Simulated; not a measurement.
# Al with one O guest: a line through a two-coordinate scan, part 2 of 2

How does the energy of Al with one O guest (9 atoms in the cell) vary with place of O9 along a2, at place of O9 along a1 = 0.417?

DFT PBEsol+D3(BJ), scalar-relativistic, plane waves, PAW. Earlier steps stand in the parts before.

### 6 Point (5/12, 3/12) of the map's two axes

input.yaml reads:

```yaml
crystal:
  lattice:
    - [1.3949560582, -2.4161347672, -4.6470928961]
    - [1.3949560582, -2.4161347672, 4.6470928961]
    - [-5.579824233, 1.0e-10, 0.0]
  atoms:
    - { symbol: Al, position: [0.9583333333, 0.7083333333, 0.1666666667] }
    - { symbol: Al, position: [0.4583333333, 0.2083333333, 0.1666666667] }
    - { symbol: Al, position: [0.9583333333, 0.7083333333, 0.6666666667] }
    - { symbol: Al, position: [0.4583333333, 0.2083333333, 0.6666666667] }
    - { symbol: Al, position: [0.0416666667, 0.2916666667, 0.3333333333] }
    - { symbol: Al, position: [0.5416666667, 0.7916666667, 0.3333333333] }
    - { symbol: Al, position: [0.0416666667, 0.2916666667, 0.8333333333] }
    - { symbol: Al, position: [0.5416666667, 0.7916666667, 0.8333333333] }
    - { symbol: O, position: [0.7083654996, 0.2083654996, 6.43325e-05] }
basis:
  ecutwfc: 420
kpoints:
  mp_grid: { grid: [8, 8, 8] }
hamiltonian:
  xc: pbesol
  pseudopotentials: { kind: paw, paw: { folder: soft_1 } }
  dispersion: d3bj
scf:
  occupations: { method: gaussian, width: 0.15 }
output:
  forces: true
  stress: true
  eigenvalues: true
```

Run with:

```
$ dft run input.yaml --threads 4 --pin off --max-ram 8192MiB --backend cpu --events-out ev --progress --plain --runs-dir out
```

What it wrote, shortened:

```text
Warning: <dir> the record states the generating functional pbe (its physics header spells it `PBE`), which answers neither for hamiltonian.xc's functional nor for the pbesol family's — results may be inconsistent (PPs are generated against a specific XC)
[...]
Warning: RAYON_NUM_THREADS=4 ignored (pool sized by the plan → 4); use --threads N
[...]
Pseudopotentials: kind: paw
Pseudopotential: Al, paw, valence charge 3, recommended cutoff 420 eV (normal), <dir>
Pseudopotential: O, paw, valence charge 6, recommended cutoff 420 eV (normal), <dir>
Functional definition: PBEsol
[...]
Crystal: 9 atoms, lattice volume = 125.301 Å³
Basis set: ecut = 420 eV, 2455 PW (Γ), exchange–correlation on 80×80×80 points (8 copies of the dense FFT grid, shifted against one another)
Bands: 24, of which v1, the nominal top of the filled ones, is band 15 counted from 1 (14 counted from 0)
Symmetry: 1 space group operations
Space group: P1 (ITA 1), of the structure as read, at distance tolerance 5.0e-5 Å
k-points: 260 of 512 (time reversal used)
[...]
SCF iter   8: F=-4759.045312 eV  HF=-4759.045312 eV  |F-HF|=5.11e-10  |Δ(HF+E_count)|=   3.13e-8  Δρ=1.02e-6  dr2=1.16e-9  ethr=3.33e-10  ⟨swp⟩=11.2  Hψ=30658  notcnv=0
[...]
SCF converged after 8 iterations
Free energy (F): -4759.045312 eV
[...]
E sigma→0 (E₀):  -4759.026108 eV
Entropy (-TS):   -0.038407 eV (-4.267 meV/atom)
Fermi energy:    9.296806 eV
[...]
--- Forces (eV/Å), atoms counted from 1 ---
  atom   1  Al     0.14569743    -1.05627777     0.66785040
  atom   2  Al    -1.45541632     0.72601644     1.38220434
  atom   3  Al    -0.12332856     0.23426464     0.04395312
  atom   4  Al     0.93808089     0.32012579     0.65135937
  atom   5  Al    -0.74667370    -0.65261757    -0.65220279
  atom   6  Al    -0.14196520     0.22391962    -0.04406579
  atom   7  Al     0.84235852    -0.65409294    -0.66769534
  atom   8  Al     0.09938565     1.62148502    -1.38027592
[...]
--- Stress (GPa, compression-positive) ---
        7.261174      -1.061197      -0.716224
       -1.061197       8.483048      -0.411315
       -0.716225      -0.411319       4.502858
  P = ⅓ Tr σ = 6.7490 GPa (67.490 kbar)
--- Band table (eV; the first three rows and the last of 260) ---
[... band rows left out ...]
[...]
```

Wall time 9.8 s (4 threads of Intel Xeon Platinum 8488C (Sapphire Rapids), shared host); peak memory 0.94 GiB.

### 7 The run at (5/12, 5/12) of the map's two axes

input.yaml, as its differences from that of step 6:

```diff
@@ -14,3 +14,3 @@
     - { symbol: Al, position: [0.5416666667, 0.7916666667, 0.8333333333] }
-    - { symbol: O, position: [0.7083654996, 0.2083654996, 6.43325e-05] }
+    - { symbol: O, position: [0.7916988329, 0.1250321663, 6.43325e-05] }
 basis:
@@ -29 +29,5 @@
   eigenvalues: true
+  write_density: true
+  write_potential: true
+  elf: true
+  volumetric_format: npy
```

Run with:

```
$ dft run input.yaml --threads 4 --pin off --max-ram 8192MiB --backend cpu --events-out ev --progress --plain --runs-dir out
```

What it wrote, shortened:

```text
[...]
SCF converged after 7 iterations
Free energy (F): -4757.282509 eV
[...]
E sigma→0 (E₀):  -4757.262340 eV
Entropy (-TS):   -0.040338 eV (-4.482 meV/atom)
Fermi energy:    9.162606 eV
[...]
--- Forces (eV/Å), atoms counted from 1 ---
  atom   1  Al     0.00545366    -0.45869115     0.35146726
  atom   2  Al    -0.38703186     0.20919476     0.67366079
  atom   3  Al     0.04201030     0.05236126    -0.43868078
  atom   4  Al     0.52698533     0.10527324     0.74562146
  atom   5  Al    -2.87141156    -2.40271990    -1.05620588
  atom   6  Al    -0.26241136     0.31414966     0.02601535
  atom   7  Al     0.94396399    -0.70268941    -0.20251612
  atom   8  Al     1.15716349    13.20059953    -3.68905660
[...]
--- Stress (GPa, compression-positive) ---
       11.689205       3.123635       1.258160
        3.123647      30.524050      -5.880666
        1.258156      -5.880671       9.359487
  P = ⅓ Tr σ = 17.1909 GPa (171.909 kbar)
--- Band table (eV; the first three rows and the last of 260) ---
  k-point 0: bands = ["-13.5201", "-1.7155", "-0.5384", "-0.2512", "0.5032", "3.9337", "4.4441", "4.6271", "4.8389", "5.0044", "5.4301", "5.4415", "5.7784", "6.7064", "7.3748", "8.3015", "8.7308", "9.6556", "11.5575", "11.7653", "12.9836", "15.3873", "16.3803", "16.4553"]
[...]
```

Wall time 12 s (4 threads of Intel Xeon Platinum 8488C (Sapphire Rapids), shared host); peak memory 0.96 GiB.

### 8 Point (5/12, 6/12) of the map's two axes

input.yaml, as its differences from that of step 7:

```diff
@@ -14,3 +14,3 @@
     - { symbol: Al, position: [0.5416666667, 0.7916666667, 0.8333333333] }
-    - { symbol: O, position: [0.7916988329, 0.1250321663, 6.43325e-05] }
+    - { symbol: O, position: [0.8333654996, 0.0833654996, 6.43325e-05] }
 basis:
@@ -29,5 +29 @@
   eigenvalues: true
-  write_density: true
-  write_potential: true
-  elf: true
-  volumetric_format: npy
```

Run with:

```
$ dft run input.yaml --threads 4 --pin off --max-ram 8192MiB --backend cpu --events-out ev --progress --plain --runs-dir out
```

What it wrote, shortened:

```text
Warning: <dir> the record states the generating functional pbe (its physics header spells it `PBE`), which answers neither for hamiltonian.xc's functional nor for the pbesol family's — results may be inconsistent (PPs are generated against a specific XC)
[...]
Warning: RAYON_NUM_THREADS=4 ignored (pool sized by the plan → 4); use --threads N
[...]
[... 4 set-up lines as earlier in the session ...]
[...]
Crystal: 9 atoms, lattice volume = 125.301 Å³
Basis set: ecut = 420 eV, 2455 PW (Γ), exchange–correlation on 80×80×80 points (8 copies of the dense FFT grid, shifted against one another)
Bands: 24, of which v1, the nominal top of the filled ones, is band 15 counted from 1 (14 counted from 0)
[... 2 set-up lines as earlier in the session ...]
k-points: 150 of 512 (time reversal used)
[...]
SCF iter   8: F=-4756.449416 eV  HF=-4756.449416 eV  |F-HF|=2.88e-9  |Δ(HF+E_count)|=   5.08e-8  Δρ=1.50e-6  dr2=3.96e-9  ethr=3.33e-10  ⟨swp⟩=11.3  Hψ=18503  notcnv=0
[...]
SCF converged after 8 iterations
Free energy (F): -4756.449416 eV
[...]
E sigma→0 (E₀):  -4756.428751 eV
Entropy (-TS):   -0.041331 eV (-4.592 meV/atom)
Fermi energy:    9.123397 eV
[...]
--- Forces (eV/Å), atoms counted from 1 ---
  atom   1  Al    -0.19771505    -0.05106505    -0.25140686
  atom   2  Al    -0.19771505    -0.05106505     0.25140686
  atom   3  Al     0.26011418     0.04298172    -0.66341611
  atom   4  Al     0.26011418     0.04298172     0.66341611
  atom   5  Al    -3.78106736    -3.19560055     0.00000000
  atom   6  Al    -0.26852284     0.32617769     0.00000000
  atom   7  Al     1.07282070    -0.80696361     0.00000000
  atom   8  Al     1.58881115    18.07957587     0.00000000
[...]
--- Stress (GPa, compression-positive) ---
       13.918088       4.783501       0.000000
        4.783488      40.330541       0.000000
        0.000000       0.000000       8.721390
  P = ⅓ Tr σ = 20.9900 GPa (209.900 kbar)
--- Band table (eV; the first three rows and the last of 150) ---
[... band rows left out ...]
[...]
```

It took 6.6 s on 4 threads of Intel Xeon Platinum 8488C (Sapphire Rapids), shared host; peak memory 0.7 GiB.

### 9 What came out

This closing draws on all 2 parts.

| place of O9 along a2 | step | energy (eV) | slope (eV per unit fraction) | pressure (GPa) | largest force on an atom (eV/Å) |
| --- | --- | --- | --- | --- | --- |
| 0.000 | 3 | 2.6 | 0.0 | 21.0 | 18.2 |
| 0.083 | 4 | 1.8 | −16.7 | 17.2 | 13.8 |
| 0.167 | 5 | 0.47 | −11.5 | 10.1 | 6.3 |
| 0.250 | 6 | 0.0 | 0.0 | 6.7 | 2.1 |
| 0.333 | – | 0.47 | 11.5 | 10.1 | 6.3 |
| 0.417 | 7 | 1.8 | 16.7 | 17.2 | 13.8 |
| 0.500 | 8 | 2.6 | 0.0 | 21.0 | 18.1 |
| 0.583 | – | 1.8 | −16.7 | 17.2 | 13.8 |
| 0.667 | – | 0.47 | −11.5 | 10.1 | 6.3 |
| 0.750 | – | 0.0 | 0.0 | 6.7 | 2.1 |
| 0.833 | – | 0.47 | 11.5 | 10.1 | 6.3 |
| 0.917 | – | 1.8 | 16.7 | 17.2 | 13.8 |

Energies count from the lowest point of the line. Rows without a step come from runs not printed here or follow by symmetry. Slopes come from the forces (and the stress, where the cell changes), not from differences of energies.

What this shows: Along the line the energy is lowest at 0.250. The line crosses 2 dips, all of one depth. The highest point computed, at 0.000, lies 2.6 eV above the lowest. This is one cut through a surface in two coordinates; the map's lowest point lies off it. The host is rigid and the atom is kept to this plane, so wells and barriers of the map are not those of diffusion. The final runs have no spin polarisation, so no magnetic state was tried and one may lie lower. Where forces pass 15 eV/Å atoms stand far too close, the PAW spheres overlap strongly and those numbers are rough.
